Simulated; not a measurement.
# Gd in [Xe] 4f7 5d1 6s2: an all-electron calculation

Wanted: eigenvalues, radial structure and energy terms of neutral gadolinium.

Program: a radial shooting solver on a logarithmic mesh, Libxc functionals. Level of theory: scalar-relativistic Kohn-Sham, r2SCAN, spin-unpolarised, spherical densities, finite nucleus. These are calculated values, not measurements, unless marked.

## 1. The system

- element: gadolinium (Z = 64)
- charge: 0
- electrons: 64
- configuration: [Xe] 4f7 5d1 6s2
- nuclear rms radius: 5.1569 fm

The outer shells:

Gd
```
[Xe] core
4f [↑ ][↑ ][↑ ][↑ ][↑ ][↑ ][↑ ]
5d [↑ ][  ][  ][  ][  ]
6s [↑↓]
```

## 2. The calculation

The run's settings:

```text
Z 64
configuration [Xe] 4f7 5d1 6s2
relativity scalar-relativistic
functional r2scan,r2scan
spin unpolarised
nucleus finite rms 5.1569 fm
c 137.035999084
```

Started as:

```console
> python run_ks.py task.json out
```

All runs below come from this command, one after another.

Q: Predict the outcome of this run.

The runs gave:

| quantity | value |
| --- | --- |
| total energy | -11271.4090 hartree |
| exchange-correlation share of it | 2.21 % |
| −T/E | 1.0737 |
| highest occupied level | 5d, -2.426 eV |
| most extended occupied level | 6s, <r> = 4.04 bohr |
| radius at density 0.001 e/bohr³ | 5.28 bohr |
| maxima of the radial density | 4 |
| ionisation energy, NIST | 6.150 (exp.) eV |

What this shows: The radial density shows 4 maxima for 6 occupied principal shells; where shells overlap, one shows as a shoulder or not at all. Relativity lifts −T/E to 1.074. The top level binds by 2.426 eV, 39 % of the NIST ionisation energy of 6.150 eV; the potential of a semilocal functional falls off too fast, so its top eigenvalue is too shallow. Spin polarisation and multiplet splitting are left out. Spin-orbit splitting is averaged out at the scalar-relativistic level.

**Sources of the measured values.**

NIST reports: ionisation energy of Gd 6.1498 eV.

Cost: the run behind this took 0.13 s (wall time) on one thread (processor not recorded).
